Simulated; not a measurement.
# AlGa3N4: a line through a two-coordinate scan

One line of a two-coordinate grid on AlGa3N4 (P-43m, No. 215; 8 atoms in the cell): normal strain along x is varied, at amplitude of mode 4 (186 cm⁻¹) = 0.000 Å.

Computed with an electronic-structure code (DFT PBE, scalar-relativistic, plane waves, PAW, unless a step's input says otherwise).

2 further runs of the same task are left out: 2 set aside as unsound or not needed. Runs told in other sessions of the task aren't counted.

### Step 1. The system as given

Symmetry: P-43m, No. 215, cubic system. Conventional cell: a = 4.511 Å, b = 4.511 Å, c = 4.511 Å, α = 90.00°, β = 90.00°, γ = 90.00°. Al (site symmetry -43m) is surrounded by 4 N at 1.91 Å. Around Ga (site symmetry -42m) lie 4 N at 1.97 Å. N (site symmetry 3m) has 1 Al at 1.91 Å and 3 Ga at 1.97 Å in its first shell of neighbours.

Structure file:

```
Al Ga N
1.0
     4.51144    0.00000    0.00000
     0.00000    4.51144    0.00000
     0.00000    0.00000    4.51144
Al Ga N
1 3 4
Direct
  0.00000 0.00000 0.00000
  0.50000 0.50000 0.00000
  0.50000 0.00000 0.50000
  0.00000 0.50000 0.50000
  0.75578 0.75578 0.24422
  0.75578 0.24422 0.75578
  0.24422 0.75578 0.75578
  0.24422 0.24422 0.24422
```

It goes back to an entry of the Materials Project, which need not be the stable form.

This cell was relaxed beforehand with the same method: volume 11.48 Å³/atom, gap on the mesh 2.15 eV.

### Step 2. Plan of the line

The energy is mapped over a normal mode and a strain (zone-centre modes of the cell shown) (x along [1 0 0], y along [0 1 0], z along [0 0 1] of the conventional cell).

The axes are (1) amplitude of mode 4 (186 cm⁻¹), largest displacement in the unstrained cell: 7 values from −0.251 Å; (2) normal strain along x: 7 values from −7.00 %.

Nothing else is relaxed (the pattern is fixed in fractional coordinates). Energies count from the relaxed high-symmetry cell. Points are written as (first, second).

The modes come from a phonon run on the reference cell, made beforehand.

The patterns, per unit of each coordinate (Å):

| atom | x1 | y1 | z1 |
| --- | --- | --- | --- |
| Al1 | 0.000 | 0.000 | 0.000 |
| Ga2 | 1.000 | 0.000 | 0.000 |
| Ga3 | -1.000 | 0.000 | 0.000 |
| Ga4 | 0.000 | 0.000 | 0.000 |
| N5 | 0.000 | 0.293 | 0.293 |
| N6 | 0.000 | -0.293 | -0.293 |
| N7 | 0.000 | -0.293 | 0.293 |
| N8 | 0.000 | 0.293 | -0.293 |

### Step 3. The run at (0.000 Å, −7.00 %)

Input file input.yaml:

```yaml
crystal:
  lattice:
    - [4.1956400162, 0.0, 0.0]
    - [0.0, 4.5114408776, 0.0]
    - [0.0, 0.0, 4.5114408776]
  atoms:
    - { symbol: Al, position: [0.0, 0.0, 0.0] }
    - { symbol: Ga, position: [0.5, 0.5, 0.0] }
    - { symbol: Ga, position: [0.5, 0.0, 0.5] }
    - { symbol: Ga, position: [0.0, 0.5, 0.5] }
    - { symbol: "N", position: [0.755779768, 0.755779768, 0.244220232] }
    - { symbol: "N", position: [0.755779768, 0.244220232, 0.755779768] }
    - { symbol: "N", position: [0.244220232, 0.755779768, 0.755779768] }
    - { symbol: "N", position: [0.244220232, 0.244220232, 0.244220232] }
basis:
  ecutwfc: 520.0
kpoints:
  mp_grid: { grid: [6, 6, 6] }
hamiltonian:
  xc: pbe
  pseudopotentials: { kind: paw, paw: { folder: soft_1 } }
scf:
  occupations: { method: gaussian, width: 0.05 }
output:
  forces: true
  stress: true
  eigenvalues: true
  write_density: true
  write_potential: true
  elf: true
  volumetric_format: npy
```

Launch:

```
$ dft run input.yaml --threads 2 --pin off --max-ram 4096MiB --backend cpu --events-out ev --progress --plain --runs-dir out
```

The program printed, cut to the lines that bear on the results:

```text
Warning: RAYON_NUM_THREADS=2 ignored (pool sized by the plan → 2); use --threads N
[...]
Pseudopotentials: kind: paw
Pseudopotential: Al, paw, valence charge 3, recommended cutoff 420 eV (normal), <dir>
Pseudopotential: Ga, paw, valence charge 13, recommended cutoff 420 eV (normal), <dir>
Pseudopotential: N, paw, valence charge 5, recommended cutoff 420 eV (normal), <dir>
Functional definition: PBE
[...]
Crystal: 8 atoms, lattice volume = 85.394 Å³
Basis set: ecut = 520 eV, 2323 PW (Γ), exchange–correlation on 64×72×72 points (8 copies of the dense FFT grid, shifted against one another)
Bands: 39, of which v1, the nominal top of the filled ones, is band 31 counted from 1 (30 counted from 0)
Symmetry: 8 space group operations
Space group: P-42m (ITA 111), of the structure as read, at distance tolerance 4.4e-5 Å
k-points: 40 of 216 (time reversal used)
[...]
SCF iter   1: F=—  HF=-13431.215163 eV  |F-HF|=—  |Δ(HF+E_count)|=         —  Δρ=1.27e-1  dr2=1.26e1  ethr=3.10e-3  ⟨swp⟩=6.5  Hψ=5889  notcnv=0
[...]
SCF iter  10: F=-13427.576200 eV  HF=-13427.576200 eV  |F-HF|=1.46e-9  |Δ(HF+E_count)|=   8.17e-8  Δρ=2.04e-6  dr2=1.55e-9  ethr=9.07e-11  ⟨swp⟩=7.9  Hψ=9631  notcnv=0
[...]
SCF converged after 10 iterations
Free energy (F): -13427.576200 eV
[...]
E sigma→0 (E₀):  -13427.576200 eV
Fermi energy:    11.053517 eV
[...]
--- Forces (eV/Å), atoms counted from 1 ---
  atom   1  Al     0.00000000     0.00000000     0.00000000
  atom   2  Ga     0.00000000     0.00000000    -0.00000000
  atom   3  Ga     0.00000000     0.00000000    -0.00000000
  atom   4  Ga     0.00000000     0.00000000    -0.00000000
  atom   5  N      0.07221020    -0.03676737     0.03676737
  atom   6  N      0.07221020     0.03676737    -0.03676737
  atom   7  N     -0.07221020    -0.03676737    -0.03676737
  atom   8  N     -0.07221020     0.03676737     0.03676737
[...]
--- Stress (GPa, compression-positive) ---
       19.172066       0.000000       0.000000
        0.000000      12.260209       0.000000
        0.000000      -0.000000      12.260209
  P = ⅓ Tr σ = 14.5642 GPa (145.642 kbar)
--- Band table (eV; the first three rows and the last of 40) ---
[...]
```

It took 27 s on 2 threads of Arm Neoverse N1, shared host; peak memory 0.42 GiB.

Density in a lattice plane of the grid's cell (edges 4.20 and 4.51 Å, at 0.000 of the third edge), which holds Al and Ga.

Ten even steps from '0' (0.00 e/Å³) to '9' (41.44 e/Å³):
```
0000000000000000000000
0000000000000000000000
0000000000000000000000
0000000000000000000000
0000000000000000000000
0000000000000000000000
0000000000000000000000
0000000000111000000000
0000000001464100000000
0000000002797200000000
0000000001464100000000
0000000000111000000000
0000000000000000000000
0000000000000000000000
0000000000000000000000
0000000000000000000000
0000000000000000000000
0000000000000000000000
0000000000000000000000
0000000000000000000000
```
Columns run along the first of these edges and rows up along the second, over one cell in 22 and 20 even steps from the bottom left corner. Atoms in the plane (fractional): Al at (0.00, 0.00), Ga at (0.50, 0.50).

ELF in the same plane.

Values, 12 rows by 12 columns:
```
0.01 0.05 0.30 0.34 0.18 0.07 0.03 0.07 0.18 0.34 0.30 0.05
0.10 0.32 0.60 0.57 0.37 0.16 0.08 0.16 0.37 0.57 0.60 0.32
0.15 0.31 0.54 0.56 0.42 0.22 0.16 0.22 0.42 0.56 0.54 0.31
0.08 0.17 0.35 0.40 0.27 0.21 0.17 0.21 0.27 0.40 0.35 0.17
0.03 0.06 0.16 0.22 0.21 0.08 0.03 0.08 0.21 0.22 0.16 0.06
0.02 0.04 0.10 0.17 0.16 0.02 0.13 0.02 0.16 0.17 0.10 0.04
0.03 0.06 0.16 0.22 0.21 0.08 0.03 0.08 0.21 0.22 0.16 0.06
0.08 0.17 0.35 0.40 0.27 0.21 0.17 0.21 0.27 0.40 0.35 0.17
0.15 0.31 0.54 0.56 0.42 0.22 0.16 0.22 0.42 0.56 0.54 0.31
0.10 0.32 0.60 0.57 0.37 0.16 0.08 0.16 0.37 0.57 0.60 0.32
0.01 0.05 0.30 0.34 0.18 0.07 0.03 0.07 0.18 0.34 0.30 0.05
0.38 0.02 0.07 0.14 0.09 0.04 0.00 0.04 0.09 0.14 0.07 0.02
```
Columns run along the first of these edges and rows up along the second, over one cell in 12 and 12 even steps from the bottom left corner. Atoms in the plane (fractional): Al at (0.00, 0.00), Ga at (0.50, 0.50).

Both are smooth fields of the valence electrons: close to the nuclei they are not physical.

Maxima of ELF outside the ion cores: 0.91 on the N–Al line, 0.8 Å from N; 0.84 on the N–Ga line, 0.7 Å from N.

On the map this point reads 0.38 eV.

### Step 4. Point (0.000 Å, −4.67 %)

Edit input.yaml of step 3 so:

```diff
@@ -2,3 +2,3 @@
   lattice:
-    - [4.1956400162, 0.0, 0.0]
+    - [4.3007565886, 0.0, 0.0]
     - [0.0, 4.5114408776, 0.0]
@@ -27,5 +27 @@
   eigenvalues: true
-  write_density: true
-  write_potential: true
-  elf: true
-  volumetric_format: npy
```

Launch:

```
$ dft run input.yaml --threads 2 --pin off --max-ram 4096MiB --backend cpu --events-out ev --progress --plain --runs-dir out
```

The program printed, cut to the lines that bear on the results:

```text
Warning: RAYON_NUM_THREADS=2 ignored (pool sized by the plan → 2); use --threads N
[...]
Pseudopotentials: kind: paw
Pseudopotential: Al, paw, valence charge 3, recommended cutoff 420 eV (normal), <dir>
Pseudopotential: Ga, paw, valence charge 13, recommended cutoff 420 eV (normal), <dir>
Pseudopotential: N, paw, valence charge 5, recommended cutoff 420 eV (normal), <dir>
Functional definition: PBE
[...]
Crystal: 8 atoms, lattice volume = 87.534 Å³
Basis set: ecut = 520 eV, 2363 PW (Γ), exchange–correlation on 64×72×72 points (8 copies of the dense FFT grid, shifted against one another)
Bands: 39, of which v1, the nominal top of the filled ones, is band 31 counted from 1 (30 counted from 0)
Symmetry: 8 space group operations
Space group: P-42m (ITA 111), of the structure as read, at distance tolerance 4.4e-5 Å
k-points: 40 of 216 (time reversal used)
[...]
SCF iter  10: F=-13427.788095 eV  HF=-13427.788095 eV  |F-HF|=1.46e-9  |Δ(HF+E_count)|=   1.16e-7  Δρ=1.98e-6  dr2=1.54e-9  ethr=1.30e-10  ⟨swp⟩=4.5  Hψ=5722  notcnv=0
[...]
SCF converged after 10 iterations
Free energy (F): -13427.788095 eV
[...]
E sigma→0 (E₀):  -13427.788095 eV
Fermi energy:    10.580544 eV
[...]
--- Forces (eV/Å), atoms counted from 1 ---
  atom   1  Al     0.00000000    -0.00000000     0.00000000
  atom   2  Ga     0.00000000     0.00000000    -0.00000000
  atom   3  Ga     0.00000000     0.00000000     0.00000000
  atom   4  Ga    -0.00000000     0.00000000    -0.00000000
  atom   5  N      0.04338240    -0.02357131     0.02357131
  atom   6  N      0.04338240     0.02357131    -0.02357131
  atom   7  N     -0.04338240    -0.02357131    -0.02357131
  atom   8  N     -0.04338240     0.02357131     0.02357131
[...]
--- Stress (GPa, compression-positive) ---
       12.596195       0.000000      -0.000000
        0.000000       7.525027       0.000000
        0.000000      -0.000000       7.525027
  P = ⅓ Tr σ = 9.2154 GPa (92.154 kbar)
--- Band table (eV; the first three rows and the last of 40) ---
[...]
```

Wall time 21 s (2 threads of Arm Neoverse N1, shared host); peak memory 0.41 GiB.

On the map this point reads 0.17 eV.

### Step 5. The run at (0.000 Å, −2.33 %)

Edit input.yaml of step 4 so:

```diff
@@ -2,3 +2,3 @@
   lattice:
-    - [4.3007565886, 0.0, 0.0]
+    - [4.4063243052, 0.0, 0.0]
     - [0.0, 4.5114408776, 0.0]
```

Launch:

```
$ dft run input.yaml --threads 2 --pin off --max-ram 4096MiB --backend cpu --events-out ev --progress --plain --runs-dir out
```

The program printed, cut to the lines that bear on the results:

```text
Warning: RAYON_NUM_THREADS=2 ignored (pool sized by the plan → 2); use --threads N
[...]
Pseudopotentials: kind: paw
Pseudopotential: Al, paw, valence charge 3, recommended cutoff 420 eV (normal), <dir>
Pseudopotential: Ga, paw, valence charge 13, recommended cutoff 420 eV (normal), <dir>
Pseudopotential: N, paw, valence charge 5, recommended cutoff 420 eV (normal), <dir>
Functional definition: PBE
[...]
Crystal: 8 atoms, lattice volume = 89.682 Å³
Basis set: ecut = 520 eV, 2429 PW (Γ), exchange–correlation on 72×72×72 points (8 copies of the dense FFT grid, shifted against one another)
Bands: 39, of which v1, the nominal top of the filled ones, is band 31 counted from 1 (30 counted from 0)
Symmetry: 8 space group operations
Space group: P-42m (ITA 111), of the structure as read, at distance tolerance 4.5e-5 Å
k-points: 40 of 216 (time reversal used)
[...]
SCF iter   9: F=-13427.913813 eV  HF=-13427.913813 eV  |F-HF|=7.13e-8  |Δ(HF+E_count)|=   4.63e-7  Δρ=6.60e-6  dr2=2.15e-8  ethr=1.61e-10  ⟨swp⟩=9.4  Hψ=7050  notcnv=0
[...]
SCF converged after 9 iterations
Free energy (F): -13427.913813 eV
[...]
E sigma→0 (E₀):  -13427.913813 eV
Fermi energy:    10.124297 eV
[...]
--- Forces (eV/Å), atoms counted from 1 ---
  atom   1  Al     0.00000000     0.00000000     0.00000000
  atom   2  Ga     0.00000000     0.00000000    -0.00000000
  atom   3  Ga     0.00000000     0.00000000     0.00000000
  atom   4  Ga     0.00000000     0.00000000    -0.00000000
  atom   5  N      0.01907588    -0.01147822     0.01147822
  atom   6  N      0.01907588     0.01147822    -0.01147822
  atom   7  N     -0.01907588    -0.01147822    -0.01147822
  atom   8  N     -0.01907588     0.01147822     0.01147822
[...]
--- Stress (GPa, compression-positive) ---
        6.185265       0.000000       0.000000
        0.000000       3.448348      -0.000000
        0.000000      -0.000000       3.448348
  P = ⅓ Tr σ = 4.3607 GPa (43.607 kbar)
--- Band table (eV; the first three rows and the last of 40) ---
[...]
```

Run time: 20 s. Hardware: 2 threads of Arm Neoverse N1, shared host; peak memory 0.42 GiB.

Energy on the map's scale: 0.041 eV.

(Continued in part 2 of 2.)
